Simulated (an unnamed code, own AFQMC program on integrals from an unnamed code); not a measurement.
# ZrC+ (doublet): AFQMC on the coupled-cluster ladder at distance Zr1–C2 = 1.607 Å, def2-TZVP, part 2 of 2

unnamed code, Gaussian basis, and an in-house AFQMC program on its integrals; all values are calculated; def2-TZVP, frozen cores. Earlier steps stand in the parts before.

### 9 CCSDT(Q) on UHF

Contents of in.yaml:

```yaml
crystal:
  periodic: [false, false, false]
  atoms:
    - {symbol: Zr, position_ang: [0.000000, 0.000000, 0.000000]}
    - {symbol: C, position_ang: [0.000000, 0.000000, 1.607000]}
basis:
  gaussian: {orbitals: def2-TZVP}
total_charge: 1
magnetization: {spin_polarized: true, initial_magnetization: 1}
correlation: {method: ccsdt_q, electrons: outside_noble_gas}
```

Started as:

```sh
dft run in.yaml --threads 1 --pin off --events-out ev --progress --plain --max-ram 24576MiB --backend cuda --devices 0, --max-vram 18GiB
```

The program printed:

```text
Functional definition: HF
  name "HF"
  cite "Fock, Z. Phys. 61, 126 (1930) doi:10.1007/BF01340294"
  parent pbe
  exchange = exact_x
  correlation = 0
988 factors; integrals over basis functions are off by at most 1.3e-7 eV
mean field evaluation 1: about -2268.6070 eV, gradient 5.7e1 eV
mean field evaluation 2: about -2268.7666 eV, gradient 5.7e1 eV
mean field evaluation 4: about -2284.3005 eV, gradient 5.3e0 eV
mean field evaluation 8: about -2284.5476 eV, gradient 6.9e-1 eV
mean field evaluation 16: about -2284.5564 eV, gradient 1.8e-6 eV
mean field evaluation 32: about -2270.9473 eV, gradient 1.5e1 eV
mean field evaluation 64: about -2284.5562 eV, gradient 9.9e-2 eV
mean field evaluation 96: about -2283.6167 eV, gradient 3.0e-5 eV
mean field evaluation 128: about -2283.6035 eV, gradient 2.1e-1 eV
mean field evaluation 160: about -2281.8055 eV, gradient 8.6e-1 eV
mean field evaluation 192: about -2280.9490 eV, gradient 1.4e1 eV
mean field evaluation 224: about -2280.8775 eV, gradient 5.1e0 eV
mean field evaluation 256: about -2283.6129 eV, gradient 1.9e-1 eV
mean field evaluation 288: about -2277.0908 eV, gradient 2.2e1 eV
mean field evaluation 320: about -2279.6797 eV, gradient 1.8e0 eV
mean field evaluation 352: about -2281.4804 eV, gradient 6.5e0 eV
mean field evaluation 384: about -2282.7294 eV, gradient 1.5e-2 eV
mean field evaluation 416: about -2281.7336 eV, gradient 1.2e-3 eV
mean field evaluation 448: about -2282.8339 eV, gradient 7.0e-2 eV
mean field evaluation 480: about -2279.8555 eV, gradient 6.6e-1 eV
mean field evaluation 512: about -2283.6125 eV, gradient 1.3e-1 eV
mean field evaluation 544: about -2282.4054 eV, gradient 2.6e-1 eV
mean field evaluation 576: about -2283.5035 eV, gradient 8.1e-1 eV
mean field evaluation 608: about -2282.8372 eV, gradient 1.9e-2 eV
mean field evaluation 640: about -2282.4722 eV, gradient 3.5e-4 eV
mean field evaluation 672: about -2280.3880 eV, gradient 4.7e-3 eV
mean field evaluation 704: about -2278.9110 eV, gradient 1.3e1 eV
mean field evaluation 736: about -2279.2424 eV, gradient 2.3e0 eV
mean field evaluation 768: about -2276.9770 eV, gradient 2.3e1 eV
mean field evaluation 800: about -2278.9878 eV, gradient 9.1e0 eV
mean field evaluation 832: about -2280.2435 eV, gradient 1.9e-2 eV
mean field evaluation 864: about -2281.6252 eV, gradient 1.1e0 eV
mean field evaluation 896: about -2278.8564 eV, gradient 7.4e0 eV
mean field evaluation 928: about -2279.4676 eV, gradient 4.8e0 eV
mean field evaluation 960: about -2279.4427 eV, gradient 2.4e0 eV
mean field evaluation 992: about -2279.5569 eV, gradient 1.2e-1 eV
mean field evaluation 1024: about -2279.5645 eV, gradient 1.7e-2 eV
mean field evaluation 1056: about -2279.7657 eV, gradient 4.7e-2 eV
mean field evaluation 1088: about -2279.6134 eV, gradient 3.5e-2 eV
mean field evaluation 1120: about -2279.3435 eV, gradient 2.4e0 eV
mean field evaluation 1152: about -2279.7817 eV, gradient 2.4e-3 eV
mean field evaluation 1184: about -2284.5406 eV, gradient 8.9e-1 eV
mean field evaluation 1216: about -2282.8388 eV, gradient 2.9e-2 eV
mean field evaluation 1248: about -2282.8345 eV, gradient 4.8e-4 eV
mean field evaluation 1280: about -2282.8344 eV, gradient 1.5e-2 eV
mean field evaluation 1312: about -2282.8697 eV, gradient 3.8e-1 eV
mean field evaluation 1344: about -2282.3425 eV, gradient 2.0e0 eV
mean field evaluation 1376: about -2283.6167 eV, gradient 1.0e-2 eV
mean field evaluation 1408: about -2282.7768 eV, gradient 8.1e-1 eV
mean field evaluation 1440: about -2282.4669 eV, gradient 2.2e-1 eV
mean field evaluation 1472: about -2282.4722 eV, gradient 2.2e-2 eV
mean field evaluation 1504: about -2282.8404 eV, gradient 2.7e-1 eV
mean field evaluation 1536: about -2281.9836 eV, gradient 2.5e0 eV
mean field evaluation 1568: about -2281.8974 eV, gradient 4.1e-2 eV
mean field evaluation 1600: about -2281.8743 eV, gradient 2.3e-2 eV
mean field evaluation 1632: about -2281.7388 eV, gradient 8.1e-4 eV
mean field evaluation 1664: about -2283.1554 eV, gradient 1.9e0 eV
mean field evaluation 1696: about -2281.2548 eV, gradient 1.9e0 eV
mean field evaluation 1728: about -2282.2044 eV, gradient 1.6e1 eV
mean field evaluation 1760: about -2283.5844 eV, gradient 3.8e-1 eV
mean field evaluation 1792: about -2283.6167 eV, gradient 3.8e-3 eV
mean field evaluation 1824: about -2283.6133 eV, gradient 1.7e-1 eV
mean field evaluation 1856: about -2281.2519 eV, gradient 6.1e-1 eV
mean field -2284.55635473 eV, -83.9558975083 hartree, gradient 7.3e-6 eV, S^2 0.790418; 28 other end points of the search recorded, 0 dependent functions left out
determinant -2284.55635473 eV, -83.9558975083 hartree, with singles and doubles -2290.38572612 eV, -84.1701229556 hartree
determinant -2283.61674836 eV, -83.9213676110 hartree, with singles and doubles -2289.22414409 eV, -84.1274356036 hartree
determinant -2282.87905259 eV, -83.8942577917 hartree, with singles and doubles -2287.67293925 eV, -84.0704298772 hartree
determinant -2282.83883992 eV, -83.8927800033 hartree, with singles and doubles -2287.56438179 eV, -84.0664404639 hartree
determinant -2282.83718167 eV, -83.8927190639 hartree, with singles and doubles -2287.63062554 eV, -84.0688748770 hartree
determinant -2282.83448416 eV, -83.8926199322 hartree, with singles and doubles -2287.57269243 eV, -84.0667458744 hartree
determinant -2282.76533331 eV, -83.8900786853 hartree, with singles and doubles -2287.52164715 eV, -84.0648699950 hartree
determinant -2282.72937288 eV, -83.8887571636 hartree, with singles and doubles -2287.46277754 eV, -84.0627065767 hartree
determinant -2282.47221889 eV, -83.8793069288 hartree, with singles and doubles -2287.89376284 eV, -84.0785449942 hartree
determinant -2282.36496521 eV, -83.8753654289 hartree, with singles and doubles -2287.16105009 eV, -84.0516182973 hartree
determinant -2282.13712735 eV, -83.8669925420 hartree, with singles and doubles -2286.64062621 eV, -84.0324930725 hartree
determinant -2281.89732215 eV, -83.8581798635 hartree, with singles and doubles -2287.11106494 eV, -84.0497813771 hartree
determinant -2281.87430269 eV, -83.8573339138 hartree, with singles and doubles -2287.52550086 eV, -84.0650116162 hartree
determinant -2281.73881643 eV, -83.8523548858 hartree, with singles and doubles -2286.37146717 eV, -84.0226016601 hartree
determinant -2281.73359926 eV, -83.8521631581 hartree, with singles and doubles -2286.36943882 eV, -84.0225271197 hartree
determinant -2281.39119803 eV, -83.8395801451 hartree, with singles and doubles -2286.07379397 eV, -84.0116623719 hartree
5 core orbitals not correlated: weight in the atoms' cores, before any rotation towards them, 0.972 or more for the frozen orbitals, at most 0.017 for the correlated occupied ones
reference -2284.55635473 eV, -83.9558975083 hartree; 4, 3 occupied and 62, 63 virtual orbitals, 988 factors
second order -5.75942877 eV of doubles, -0.00000000 eV of singles
cycle   1  -5.46173454 eV  change    3.0e-1 eV  update   1.1e-1
cycle   2  -5.89337671 eV  change   -4.3e-1 eV  update   5.8e-2
cycle   3  -6.13690907 eV  change   -2.4e-1 eV  update   2.3e-2
cycle   4  -6.13654868 eV  change    3.6e-4 eV  update   1.1e-2
cycle   5  -6.11245642 eV  change    2.4e-2 eV  update   6.9e-3
cycle   6  -6.12510898 eV  change   -1.3e-2 eV  update   2.8e-3
cycle   7  -6.12929878 eV  change   -4.2e-3 eV  update   1.7e-3
cycle   8  -6.12743961 eV  change    1.9e-3 eV  update   7.4e-4
cycle   9  -6.12715698 eV  change    2.8e-4 eV  update   4.4e-4
cycle  10  -6.12715223 eV  change    4.7e-6 eV  update   1.8e-4
cycle  11  -6.12720317 eV  change   -5.1e-5 eV  update   9.5e-5
cycle  12  -6.12723566 eV  change   -3.2e-5 eV  update   4.7e-5
cycle  13  -6.12728925 eV  change   -5.4e-5 eV  update   2.7e-5
cycle  14  -6.12727573 eV  change    1.4e-5 eV  update   1.6e-5
cycle  15  -6.12727753 eV  change   -1.8e-6 eV  update   8.3e-6
cycle  16  -6.12728412 eV  change   -6.6e-6 eV  update   5.3e-6
cycle  17  -6.12728220 eV  change    1.9e-6 eV  update   2.9e-6
cycle  18  -6.12728511 eV  change   -2.9e-6 eV  update   1.7e-6
cycle  19  -6.12728573 eV  change   -6.2e-7 eV  update   9.0e-7
cycle  20  -6.12728574 eV  change   -9.2e-9 eV  update   4.6e-7
perturbative correction -0.03553841 eV, -0.0013060125 hartree
Total energy: -2290.71917888 eV, -84.1823771186 hartree
```

Wall time 30 s (1 × NVIDIA H100 80GB HBM3 with 1 thread of AMD EPYC 7R13 (Zen 3), shared host); peak host memory 0.84 GiB.

From the report: ⟨S²⟩ of the determinant 0.790 (pure doublet: 0.75); correlation -6.1628 eV; T1 0.028; largest double amplitude 0.04.

### 10 Phaseless AFQMC, CISD trial on UHF

It reads the integrals that the CCSD(T) run on this determinant wrote.

Started as:

```sh
afqmc ham --method phaseless --trial cisd --walkers 4000 --populations 20 --least-time 60 --time-step 0.005 --steps-per-block 50 --equilibration-blocks 40 --max-blocks 4000 --target-error 0.00016 --factor-cut 1e-05 --start spin_pure --seed 9639 --release-times 0.24,0.5,1,1.5 --release-step 0.02 --release-every 3 --taylor-order 6
```

The program printed:

```text
orbitals 66  electrons 4 3  factors 518 of 562
reference energy -83.95589690 Eh
CCSD correlation -0.21212203 Eh in 15 cycles, weight of the determinant in the CISD state 0.8878
energy of the start -84.166607 Eh
 block  time / (1/Eh)  mean weight  energy / Eh
     1     0.250  1.0000  -84.166512
     2     0.500  0.9999  -84.170016
     3     0.750  1.0000  -84.172730
     4     1.000  0.9999  -84.175304
     5     1.250  0.9999  -84.175997
     6     1.500  1.0000  -84.177154
     7     1.750  0.9997  -84.177769
     8     2.000  1.0000  -84.178647
     9     2.250  1.0000  -84.179459
    10     2.500  1.0000  -84.180209
    13     3.250  1.0003  -84.183949
    16     4.000  0.9998  -84.181585
    19     4.750  1.0000  -84.182207
    22     5.500  0.9999  -84.181621
    25     6.250  0.9999  -84.181586
    28     7.000  0.9998  -84.180895
    31     7.750  0.9997  -84.183087
    34     8.500  1.0003  -84.180343
    37     9.250  1.0000  -84.182937
    40    10.000  0.9998  -84.182939
    43    10.750  1.0000  -84.181760
    46    11.500  0.9998  -84.181461
    49    12.250  0.9999  -84.182361
    52    13.000  1.0000  -84.181179
    55    13.750  1.0000  -84.183373
    58    14.500  0.9998  -84.180550
    61    15.250  1.0001  -84.181239
    64    16.000  1.0002  -84.180700
    67    16.750  1.0000  -84.180288
    70    17.500  0.9999  -84.180244
    73    18.250  0.9999  -84.181282
    76    19.000  1.0001  -84.179865
    79    19.750  1.0002  -84.180371
    82    20.500  0.9998  -84.181033
    85    21.250  1.0000  -84.180797
    88    22.000  0.9998  -84.181495
    91    22.750  1.0000  -84.181268
    94    23.500  0.9997  -84.180125
    97    24.250  1.0001  -84.181035
   100    25.000  1.0001  -84.179517
   103    25.750  0.9998  -84.180412
   106    26.500  1.0000  -84.181436
   109    27.250  0.9999  -84.180115
   112    28.000  0.9999  -84.181177
   115    28.750  0.9999  -84.180888
   118    29.500  0.9998  -84.180307
   121    30.250  0.9999  -84.182103
   124    31.000  1.0001  -84.182610
   127    31.750  0.9998  -84.182161
   130    32.500  1.0002  -84.181600
   133    33.250  0.9995  -84.179766
   136    34.000  0.9998  -84.178862
   139    34.750  1.0002  -84.180446
error from the spread of 20 populations
released: time / (1/Eh)  energy / Eh  error  mean overlap
  0.24  -84.181336  0.000115  0.9994
  0.50  -84.181723  0.000128  0.9986
  1.00  -84.182019  0.000127  0.9970
  1.50  -84.182196  0.000131  0.9953
energy -84.181021 +/- 0.000146 Eh
```

Energy -2290.6823 ± 0.0040 eV. Caveats: constraint bias not in the error.

### 11 Phaseless AFQMC, single-determinant trial on UHF

It reads the integrals that the CCSD(T) run on this determinant wrote.

Started as:

```sh
afqmc ham --method phaseless --trial hf --walkers 4000 --populations 20 --least-time 40 --time-step 0.005 --steps-per-block 20 --equilibration-blocks 160 --max-blocks 4000 --target-error 0.0008 --factor-cut 1e-05 --start spin_pure --seed 3425 --taylor-order 6
```

The program printed:

```text
orbitals 66  electrons 4 3  factors 518 of 562
reference energy -83.95589690 Eh
CCSD correlation -0.21212203 Eh in 15 cycles, weight of the determinant in the CISD state 0.8878
energy of the start -83.956489 Eh
 block  time / (1/Eh)  mean weight  energy / Eh
     1     0.100  1.0008  -84.002855
     2     0.200  1.0013  -84.037545
     3     0.300  1.0010  -84.063577
     4     0.400  1.0013  -84.083803
     5     0.500  1.0011  -84.098699
     6     0.600  1.0004  -84.111327
     7     0.700  1.0003  -84.122608
     8     0.800  1.0004  -84.131167
     9     0.900  1.0006  -84.136974
    10     1.000  1.0003  -84.140808
    13     1.300  1.0001  -84.155527
    25     2.500  0.9997  -84.170611
    37     3.700  0.9998  -84.186645
    49     4.900  1.0002  -84.180100
    61     6.100  1.0002  -84.180809
    73     7.300  0.9998  -84.183727
    85     8.500  0.9998  -84.182129
    97     9.700  1.0002  -84.172716
   109    10.900  0.9995  -84.179671
   121    12.100  1.0000  -84.183306
   133    13.300  1.0005  -84.180787
   145    14.500  1.0001  -84.183328
   157    15.700  0.9998  -84.184539
   169    16.900  0.9996  -84.177445
   181    18.100  0.9997  -84.177934
   193    19.300  1.0003  -84.176651
   205    20.500  1.0000  -84.178412
   217    21.700  0.9999  -84.177897
   229    22.900  0.9995  -84.173044
   241    24.100  1.0001  -84.181042
   253    25.300  1.0000  -84.172056
   265    26.500  1.0005  -84.173035
   277    27.700  1.0002  -84.176794
   289    28.900  1.0000  -84.173185
   301    30.100  1.0001  -84.181243
   313    31.300  1.0004  -84.177863
   325    32.500  1.0003  -84.173034
   337    33.700  1.0000  -84.177298
   349    34.900  1.0001  -84.182878
   361    36.100  1.0002  -84.177474
   373    37.300  1.0000  -84.181074
   385    38.500  0.9999  -84.177296
   397    39.700  0.9996  -84.177876
   409    40.900  0.9996  -84.173904
   421    42.100  1.0002  -84.180183
   433    43.300  1.0005  -84.177285
   445    44.500  1.0001  -84.178338
   457    45.700  0.9998  -84.172827
   469    46.900  0.9998  -84.177414
   481    48.100  0.9999  -84.178706
   493    49.300  0.9999  -84.179904
   505    50.500  0.9998  -84.180963
error from the spread of 20 populations
energy -84.177917 +/- 0.000777 Eh
```

Energy -2290.5978 ± 0.0211 eV. Caveats: constraint bias not in the error.

### 12 Free-projection AFQMC, CISD trial on UHF

It reads the integrals that the CCSD(T) run on this determinant wrote.

Started as:

```sh
afqmc ham --method free --trial cisd --walkers 4000 --time-step 0.03 --max-blocks 4000 --target-error 0.00032 --factor-cut 1e-05 --seed 3729 --times 0,0.3,0.6,1.2,1.8,2.4,3.6,4.8,6 --taylor-order 8
```

The program printed:

```text
orbitals 66  electrons 4 3  factors 518 of 562
reference energy -83.95589690 Eh
CCSD correlation -0.21212203 Eh in 15 cycles, weight of the determinant in the CISD state 0.8878
repeat  energy at the last time / Eh  error
    10  -84.182344  0.000513
    20  -84.182043  0.000310
time / (1/Eh)  energy / Eh  error  mean overlap
  0.00  -84.168010  0.000067  1.1264
  0.30  -84.176352  0.000072  1.1255
  0.60  -84.179049  0.000077  1.1266
  1.20  -84.180978  0.000094  1.1335
  1.80  -84.181718  0.000122  1.1402
  2.40  -84.181801  0.000087  1.1477
  3.60  -84.182220  0.000187  1.1601
  4.80  -84.182278  0.000288  1.1804
  6.00  -84.182311  0.000273  1.2034
energy -84.182311 +/- 0.000273 Eh
```

Energy -2290.7174 ± 0.0074 eV. Caveats: remainder of the start not in the error.

### 13 AFQMC on the ladder

On the UHF determinant, counted from CCSDT(Q) (a yardstick, not exact):

| level | energy (eV) | from CCSDT(Q) (kcal/mol) | statistical error (kcal/mol) |
| --- | --- | --- | --- |
| HF | -2284.5563 | +142.12 |  |
| MP2 | -2290.3158 | +9.30 |  |
| CCSD | -2290.3285 | +9.01 |  |
| CCSD(T) | -2290.6737 | +1.05 |  |
| CCSDT(Q) | -2290.7192 | 0.00 |  |
| Phaseless AFQMC, CISD trial, step 0.005, 4000 walkers | -2290.6823 | +0.85 | 0.09 |
| Phaseless AFQMC, single-determinant trial, step 0.005, 4000 walkers | -2290.5978 | +2.80 | 0.49 |
| Free-projection AFQMC, CISD trial, step 0.03, 4000 walkers | -2290.7174 | +0.04 | 0.17 |

The functionals' totals stand on their own zeros and serve differences with other points: PBE -2303.020 eV; r2SCAN -2303.947 eV; PBE0 -2302.426 eV; B3LYP -2304.330 eV; wB97M-V -2301.435 eV; B2PLYP -2298.934 eV.

### 14 Outcome

This closing draws on all 2 parts.

| quantity | value |
| --- | --- |
| CCSD(T) on UHF from CCSDT(Q) | +1.05 kcal/mol |
| Phaseless AFQMC, CISD trial on UHF from CCSDT(Q) | +0.85 ± 0.09 kcal/mol |
| Phaseless AFQMC, single-determinant trial on UHF from CCSDT(Q) | +2.80 ± 0.49 kcal/mol |
| Free-projection AFQMC, CISD trial on UHF from CCSDT(Q) | +0.04 ± 0.17 kcal/mol |

What this shows: On UHF the phaseless walk with the CISD trial lies +0.85 kcal/mol from CCSDT(Q), 9 times its error bar. A single-determinant trial moves the result by +1.95 kcal/mol. Free projection has no constraint; at the last time it gives +0.04 ± 0.17 kcal/mol, and from a start that isn't spin pure other spins can mix in. Error bars are statistical and leave out the constraint, the time step and what remains of the start. Zr carries a core potential, and spin-orbit coupling is left out.
